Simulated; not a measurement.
**Sn: a two-dimensional strain map**

This session takes Sn and sets out to strain the cell in the xy plane and along z independently.

Program: an electronic-structure code. Level of theory: DFT PBEsol, scalar-relativistic, plane waves, PAW. These are calculated values, not measurements.

### 1 Starting point

Symmetry: I4_1/amd, No. 141, tetragonal system. Conventional cell: a = 5.880 Å, b = 5.880 Å, c = 3.199 Å, α = 90.00°, β = 90.00°, γ = 90.00°. Sn (site symmetry -4m2) is surrounded by 6 Sn at 3.05 to 3.20 Å.

Coordinates:

```cif
data_structure
_symmetry_space_group_name_H-M 'P 1'
_symmetry_Int_Tables_number 1
_cell_length_a 4.4550
_cell_length_b 4.4550
_cell_length_c 4.4550
_cell_angle_alpha 97.405
_cell_angle_beta 97.405
_cell_angle_gamma 137.923
_cell_volume 55.30
loop_
_atom_site_label
_atom_site_type_symbol
_atom_site_fract_x
_atom_site_fract_y
_atom_site_fract_z
_atom_site_occupancy
Sn1 Sn 0.75000 0.25000 0.50000 1
Sn2 Sn 0.00000 0.00000 0.00000 1
```

It goes back to an entry of the Materials Project.

The cell is taken as given, not relaxed at this level.

### 2 The reference cell

Reference values: F = -11899.5630 eV; pressure -1.47 GPa; largest force 0.000 eV/Å; gap on the mesh none (metal). It was computed beforehand with the settings of the runs below.

### 3 Setting up a two-dimensional strain map

The cell is strained by p along both x and y and by q along z, with fractional coordinates fixed.

### 4 p = -0.080, q = -0.080

input.yaml

```yaml
crystal:
  lattice:
    - [-2.7049292189, 2.7049292189, 1.4713578298]
    - [2.7049292189, -2.7049292189, 1.4713578298]
    - [2.7049292189, 2.7049292189, -1.4713578298]
  atoms:
    - { symbol: Sn, position: [0.75, 0.25, 0.5] }
    - { symbol: Sn, position: [0.0, 0.0, 0.0] }
basis:
  ecutwfc: 420
kpoints:
  mp_grid: { grid: [16, 16, 16] }
hamiltonian:
  xc: pbesol
scf:
  occupations: { method: gaussian, width: 0.15 }
output:
  forces: true
  stress: true
  eigenvalues: true
```

Command:

```bash
dft run input.yaml --threads 1 --pin off --max-ram 2560MiB --backend cpu --events-out ev --progress --plain --runs-dir out
```

What it wrote, shortened:

```text
Warning: RAYON_NUM_THREADS=1 ignored (pool sized by the plan → 1); use --threads N
[...]
Pseudopotentials: kind: paw
Pseudopotential: Sn, paw, valence charge 14, recommended cutoff 420 eV (normal), Sn.paw
Functional definition: PBEsol
[...]
Crystal: 2 atoms, lattice volume = 43.062 Å³
Basis set: ecut = 420 eV, 837 PW (Γ), exchange–correlation on 60×60×60 points (8 copies of the dense FFT grid, shifted against one another)
Bands: 18, of which v1, the nominal top of the filled ones, is band 14 counted from 1 (13 counted from 0)
Symmetry: 16 space group operations
Space group: I41/amd (ITA 141), of the structure as read, at distance tolerance 3.5e-5 Å
k-points: 349 of 4096
[...]
SCF converged after 6 iterations
Free energy (F): -11898.996164 eV
[...]
E sigma→0 (E₀):  -11898.991842 eV
Entropy (-TS):   -0.008643 eV (-4.321 meV/atom)
Fermi energy:    14.539577 eV
[...]
--- Forces (eV/Å), atoms counted from 1 ---
  atom   1  Sn    -0.00000000    -0.00000000     0.00000000
  atom   2  Sn     0.00000000     0.00000000     0.00000000
[...]
--- Stress (GPa, compression-positive) ---
       21.913128       0.000000       0.000000
        0.000000      21.913128      -0.000000
        0.000000       0.000000      20.115877
  P = ⅓ Tr σ = 21.3140 GPa (213.140 kbar)
--- Band table (eV; the first three rows and the last of 349) ---
  k-point 0: bands = ["-7.5983", "-7.4203", "-7.3877", "-7.3376", "-7.0213", "-7.0213", "-7.0025", "-7.0025", "-6.8422", "-6.6512", "1.3810", "11.5752", "11.8040", "11.8040", "17.0658", "21.8762", "21.8762", "23.1029"]
[...]
```

It took 10 s on 1 thread of Intel Xeon Platinum 8488C (Sapphire Rapids), shared host; peak memory 0.52 GiB.

### 5 At p = -0.080, q = 0.000

input.yaml, as its differences from that of step 4:

```diff
@@ -2,5 +2,5 @@
   lattice:
-    - [-2.7049292189, 2.7049292189, 1.4713578298]
-    - [2.7049292189, -2.7049292189, 1.4713578298]
-    - [2.7049292189, 2.7049292189, -1.4713578298]
+    - [-2.7049292189, 2.7049292189, 1.5993019889]
+    - [2.7049292189, -2.7049292189, 1.5993019889]
+    - [2.7049292189, 2.7049292189, -1.5993019889]
   atoms:
```

Command:

```bash
dft run input.yaml --threads 1 --pin off --max-ram 2560MiB --backend cpu --events-out ev --progress --plain --runs-dir out
```

What it wrote, shortened:

```text
[...]
SCF converged after 7 iterations
Free energy (F): -11899.279887 eV
[...]
E sigma→0 (E₀):  -11899.276213 eV
Entropy (-TS):   -0.007348 eV (-3.674 meV/atom)
Fermi energy:    13.005613 eV
[...]
--- Forces (eV/Å), atoms counted from 1 ---
  atom   1  Sn     0.00000000     0.00000000     0.00000000
  atom   2  Sn    -0.00000000     0.00000000     0.00000000
[...]
--- Stress (GPa, compression-positive) ---
       14.625445       0.000000       0.000000
        0.000000      14.625445       0.000000
        0.000000      -0.000000       5.886522
  P = ⅓ Tr σ = 11.7125 GPa (117.125 kbar)
--- Band table (eV; the first three rows and the last of 349) ---
  k-point 0: bands = ["-8.9583", "-8.7629", "-8.6787", "-8.6022", "-8.4850", "-8.4850", "-8.4548", "-8.4548", "-8.2715", "-8.1033", "0.6173", "10.7463", "10.9350", "10.9350", "16.0464", "19.5785", "19.6488", "20.5939"]
[...]
```

It took 12 s on 1 thread of Intel Xeon Platinum 8488C (Sapphire Rapids), shared host; peak memory 0.54 GiB.

### 6 Point p = -0.080, q = 0.080

input.yaml, as its differences from that of step 5:

```diff
@@ -2,5 +2,5 @@
   lattice:
-    - [-2.7049292189, 2.7049292189, 1.5993019889]
-    - [2.7049292189, -2.7049292189, 1.5993019889]
-    - [2.7049292189, 2.7049292189, -1.5993019889]
+    - [-2.7049292189, 2.7049292189, 1.727246148]
+    - [2.7049292189, -2.7049292189, 1.727246148]
+    - [2.7049292189, 2.7049292189, -1.727246148]
   atoms:
```

Command:

```bash
dft run input.yaml --threads 1 --pin off --max-ram 2560MiB --backend cpu --events-out ev --progress --plain --runs-dir out
```

What it wrote, shortened:

```text
[...]
SCF converged after 7 iterations
Free energy (F): -11899.329639 eV
[...]
E sigma→0 (E₀):  -11899.325107 eV
Entropy (-TS):   -0.009064 eV (-4.532 meV/atom)
Fermi energy:    11.698807 eV
[...]
--- Forces (eV/Å), atoms counted from 1 ---
  atom   1  Sn    -0.00000000     0.00000000     0.00000000
  atom   2  Sn    -0.00000000     0.00000000     0.00000000
[...]
--- Stress (GPa, compression-positive) ---
        9.838000       0.000000       0.000000
        0.000000       9.838000      -0.000000
        0.000000       0.000000      -0.494333
  P = ⅓ Tr σ = 6.3939 GPa (63.939 kbar)
--- Band table (eV; the first three rows and the last of 349) ---
  k-point 0: bands = ["-10.1349", "-9.9538", "-9.8267", "-9.7673", "-9.7403", "-9.7403", "-9.6968", "-9.6968", "-9.5090", "-9.3612", "-0.0738", "9.9307", "10.1357", "10.1357", "15.1855", "16.8070", "16.8892", "18.8441"]
[...]
```

Run time: 15 s. Hardware: 1 thread of Intel Xeon Platinum 8488C (Sapphire Rapids), shared host; peak memory 0.55 GiB.

### 7 At p = 0.000, q = -0.080

input.yaml, as its differences from that of step 6:

```diff
@@ -2,5 +2,5 @@
   lattice:
-    - [-2.7049292189, 2.7049292189, 1.727246148]
-    - [2.7049292189, -2.7049292189, 1.727246148]
-    - [2.7049292189, 2.7049292189, -1.727246148]
+    - [-2.9401404553, 2.9401404553, 1.4713578298]
+    - [2.9401404553, -2.9401404553, 1.4713578298]
+    - [2.9401404553, 2.9401404553, -1.4713578298]
   atoms:
```

Command:

```bash
dft run input.yaml --threads 1 --pin off --max-ram 2560MiB --backend cpu --events-out ev --progress --plain --runs-dir out
```

What it wrote, shortened:

```text
[...]
SCF converged after 7 iterations
Free energy (F): -11899.476294 eV
[...]
E sigma→0 (E₀):  -11899.471018 eV
Entropy (-TS):   -0.010551 eV (-5.276 meV/atom)
Fermi energy:    11.552748 eV
[...]
--- Forces (eV/Å), atoms counted from 1 ---
  atom   1  Sn     0.00000000     0.00000000     0.00000000
  atom   2  Sn     0.00000000     0.00000000     0.00000000
[...]
--- Stress (GPa, compression-positive) ---
        1.270828      -0.000000      -0.000000
       -0.000000       1.270828       0.000000
        0.000000       0.000000       9.788446
  P = ⅓ Tr σ = 4.1100 GPa (41.100 kbar)
--- Band table (eV; the first three rows and the last of 349) ---
  k-point 0: bands = ["-10.1056", "-10.0645", "-10.0527", "-9.9320", "-9.7131", "-9.7131", "-9.7071", "-9.7071", "-9.6591", "-9.5430", "-0.0942", "7.1974", "9.0771", "9.0771", "14.1349", "17.2753", "17.2753", "20.1658"]
[...]
```

Wall time 12 s (1 thread of Intel Xeon Platinum 8488C (Sapphire Rapids), shared host); peak memory 0.55 GiB.

### 8 Point p = 0.000, q = 0.080

input.yaml, as its differences from that of step 7:

```diff
@@ -2,5 +2,5 @@
   lattice:
-    - [-2.9401404553, 2.9401404553, 1.4713578298]
-    - [2.9401404553, -2.9401404553, 1.4713578298]
-    - [2.9401404553, 2.9401404553, -1.4713578298]
+    - [-2.9401404553, 2.9401404553, 1.727246148]
+    - [2.9401404553, -2.9401404553, 1.727246148]
+    - [2.9401404553, 2.9401404553, -1.727246148]
   atoms:
```

Command:

```bash
dft run input.yaml --threads 1 --pin off --max-ram 2560MiB --backend cpu --events-out ev --progress --plain --runs-dir out
```

What it wrote, shortened:

```text
[...]
SCF converged after 7 iterations
Free energy (F): -11899.447850 eV
[...]
E sigma→0 (E₀):  -11899.442210 eV
Entropy (-TS):   -0.011279 eV (-5.640 meV/atom)
Fermi energy:    9.207859 eV
[...]
--- Forces (eV/Å), atoms counted from 1 ---
  atom   1  Sn     0.00000000    -0.00000000     0.00000000
  atom   2  Sn     0.00000000    -0.00000000     0.00000000
[...]
--- Stress (GPa, compression-positive) ---
       -3.380705      -0.000000      -0.000000
       -0.000000      -3.380705      -0.000000
       -0.000000      -0.000000      -5.700773
  P = ⅓ Tr σ = -4.1541 GPa (-41.541 kbar)
--- Band table (eV; the first three rows and the last of 349) ---
  k-point 0: bands = ["-12.2772", "-12.1653", "-12.1592", "-12.1130", "-12.0578", "-12.0578", "-12.0421", "-12.0421", "-11.9413", "-11.8480", "-1.2764", "5.9430", "7.7133", "7.7133", "12.5431", "14.4332", "14.5194", "15.3754"]
[...]
```

Run time: 17 s. Hardware: 1 thread of Intel Xeon Platinum 8488C (Sapphire Rapids), shared host; peak memory 0.59 GiB.

### 9 At p = 0.080, q = -0.080

input.yaml

```yaml
crystal:
  lattice:
    - [-3.1753516917, 3.1753516917, 1.4713578298]
    - [3.1753516917, -3.1753516917, 1.4713578298]
    - [3.1753516917, 3.1753516917, -1.4713578298]
  atoms:
    - { symbol: Sn, position: [0.75, 0.25, 0.5] }
    - { symbol: Sn, position: [0.0, 0.0, 0.0] }
basis:
  ecutwfc: 420
kpoints:
  mp_grid: { grid: [16, 16, 16] }
hamiltonian:
  xc: pbesol
scf:
  occupations: { method: gaussian, width: 0.15 }
output:
  forces: true
  stress: true
  eigenvalues: true
  write_density: true
  write_potential: true
  elf: true
  volumetric_format: npy
```

Command:

```bash
dft run input.yaml --threads 1 --pin off --max-ram 2560MiB --backend cpu --events-out ev --progress --plain --runs-dir out
```

What it wrote, shortened:

```text
Warning: RAYON_NUM_THREADS=1 ignored (pool sized by the plan → 1); use --threads N
[...]
[... 3 set-up lines as earlier in the session ...]
[...]
Crystal: 2 atoms, lattice volume = 59.342 Å³
Basis set: ecut = 420 eV, 1141 PW (Γ), exchange–correlation on 64×64×64 points (8 copies of the dense FFT grid, shifted against one another)
[...]
  atom   2  Sn    -0.00000000    -0.00000000     0.00000000
[...]
--- Stress (GPa, compression-positive) ---
       -5.777486       0.000000       0.000000
        0.000000      -5.777486       0.000000
       -0.000000       0.000000       3.682897
  P = ⅓ Tr σ = -2.6240 GPa (-26.240 kbar)
--- Band table (eV; the first three rows and the last of 349) ---
  k-point 0: bands = ["-12.2956", "-12.2636", "-12.1496", "-12.0706", "-11.9342", "-11.9163", "-11.9163", "-11.9143", "-11.9143", "-11.8650", "-1.3158", "3.8669", "6.9953", "6.9953", "11.9039", "13.6255", "13.6255", "17.0558"]
[...]
```

Wall time 17 s (1 thread of Intel Xeon Platinum 8488C (Sapphire Rapids), shared host); peak memory 0.57 GiB.

The maps below are laid out on this run's own conventional cell (a, b, c = 6.351, 6.351, 2.943 Å).

Density in a lattice plane of the grid's cell (edges 6.35 and 2.94 Å, at 0.000 of the third edge), which holds Sn.

Ten even steps from ' ' (0.08 e/Å³) to '@' (16.56 e/Å³):
```
**==::              ..--==--..              ::==
::..                ::**%%**::                ..
                    ::**%%**::                  
                    ..--==--..                  
                                                
                                                
                                                
::..                                          ..
**==::                                      ::==
@@##::                                      ::##
```
Columns run along the first of these edges and rows up along the second, over one cell in 24 and 10 even steps from the bottom left corner. Atoms in the plane (fractional): Sn at (0.50, 0.75), Sn at (0.00, 0.00).

ELF in the same plane.

Values, 6 rows by 12 columns:
```
0.07 0.24 0.37 0.47 0.35 0.15 0.00 0.15 0.35 0.47 0.37 0.24
0.33 0.35 0.40 0.38 0.34 0.15 0.00 0.15 0.34 0.38 0.40 0.35
0.48 0.44 0.28 0.22 0.34 0.33 0.26 0.33 0.34 0.22 0.28 0.44
0.33 0.35 0.32 0.17 0.29 0.40 0.40 0.40 0.29 0.17 0.32 0.35
0.07 0.25 0.34 0.30 0.35 0.41 0.40 0.41 0.35 0.30 0.34 0.25
0.00 0.10 0.35 0.44 0.39 0.33 0.26 0.33 0.39 0.44 0.35 0.10
```
Columns run along the first of these edges and rows up along the second, over one cell in 12 and 6 even steps from the bottom left corner. Atoms in the plane (fractional): Sn at (0.50, 0.75), Sn at (0.00, 0.00).

Both are smooth fields of the valence electrons: close to the nuclei they are not physical.

Maxima of ELF outside the ion cores: 0.48 on the Sn–Sn line, 1.5 Å from Sn.

### 10 p = 0.080, q = 0.000

input.yaml

```yaml
crystal:
  lattice:
    - [-3.1753516917, 3.1753516917, 1.5993019889]
    - [3.1753516917, -3.1753516917, 1.5993019889]
    - [3.1753516917, 3.1753516917, -1.5993019889]
  atoms:
    - { symbol: Sn, position: [0.75, 0.25, 0.5] }
    - { symbol: Sn, position: [0.0, 0.0, 0.0] }
basis:
  ecutwfc: 420
kpoints:
  mp_grid: { grid: [16, 16, 16] }
hamiltonian:
  xc: pbesol
scf:
  occupations: { method: gaussian, width: 0.15 }
output:
  forces: true
  stress: true
  eigenvalues: true
```

Command:

```bash
dft run input.yaml --threads 1 --pin off --max-ram 2560MiB --backend cpu --events-out ev --progress --plain --runs-dir out
```

What it wrote, shortened:

```text
Warning: RAYON_NUM_THREADS=1 ignored (pool sized by the plan → 1); use --threads N
[...]
[... 3 set-up lines as earlier in the session ...]
[...]
Crystal: 2 atoms, lattice volume = 64.502 Å³
Basis set: ecut = 420 eV, 1221 PW (Γ), exchange–correlation on 64×64×64 points (8 copies of the dense FFT grid, shifted against one another)
[...]
  atom   2  Sn    -0.00000000     0.00000000     0.00000000
[...]
--- Stress (GPa, compression-positive) ---
       -7.171863       0.000000      -0.000000
        0.000000      -7.171863       0.000000
        0.000000       0.000000      -4.733857
  P = ⅓ Tr σ = -6.3592 GPa (-63.592 kbar)
--- Band table (eV; the first three rows and the last of 349) ---
  k-point 0: bands = ["-13.2026", "-13.1878", "-13.1694", "-13.1158", "-13.0162", "-13.0162", "-13.0127", "-13.0127", "-12.9923", "-12.9296", "-1.8059", "3.4032", "6.4080", "6.4080", "11.1602", "12.9726", "12.9726", "15.0080"]
[...]
```

Wall time 16 s (1 thread of Intel Xeon Platinum 8488C (Sapphire Rapids), shared host); peak memory 0.61 GiB.

### 11 At p = 0.080, q = 0.080

input.yaml, as its differences from that of step 10:

```diff
@@ -2,5 +2,5 @@
   lattice:
-    - [-3.1753516917, 3.1753516917, 1.5993019889]
-    - [3.1753516917, -3.1753516917, 1.5993019889]
-    - [3.1753516917, 3.1753516917, -1.5993019889]
+    - [-3.1753516917, 3.1753516917, 1.727246148]
+    - [3.1753516917, -3.1753516917, 1.727246148]
+    - [3.1753516917, 3.1753516917, -1.727246148]
   atoms:
```

Command:

```bash
dft run input.yaml --threads 1 --pin off --max-ram 2560MiB --backend cpu --events-out ev --progress --plain --runs-dir out
```

What it wrote, shortened:

```text
[...]
SCF converged after 7 iterations
Free energy (F): -11899.073126 eV
[...]
E sigma→0 (E₀):  -11899.066192 eV
Entropy (-TS):   -0.013867 eV (-6.934 meV/atom)
Fermi energy:    7.246670 eV
[...]
--- Forces (eV/Å), atoms counted from 1 ---
  atom   1  Sn     0.00000000     0.00000000     0.00000000
  atom   2  Sn    -0.00000000    -0.00000000     0.00000000
[...]
--- Stress (GPa, compression-positive) ---
       -7.831340       0.000000      -0.000000
        0.000000      -7.831340       0.000000
        0.000000      -0.000000      -7.772836
  P = ⅓ Tr σ = -7.8118 GPa (-78.118 kbar)
--- Band table (eV; the first three rows and the last of 349) ---
  k-point 0: bands = ["-14.0950", "-14.0639", "-14.0331", "-14.0291", "-13.9671", "-13.9671", "-13.9615", "-13.9615", "-13.9166", "-13.8597", "-2.2691", "2.9159", "5.8675", "5.8675", "10.5324", "12.2525", "12.2525", "12.5688"]
[...]
```

Run time: 19 s. Hardware: 1 thread of Intel Xeon Platinum 8488C (Sapphire Rapids), shared host; peak memory 0.64 GiB.

[end of part 1 of 3]
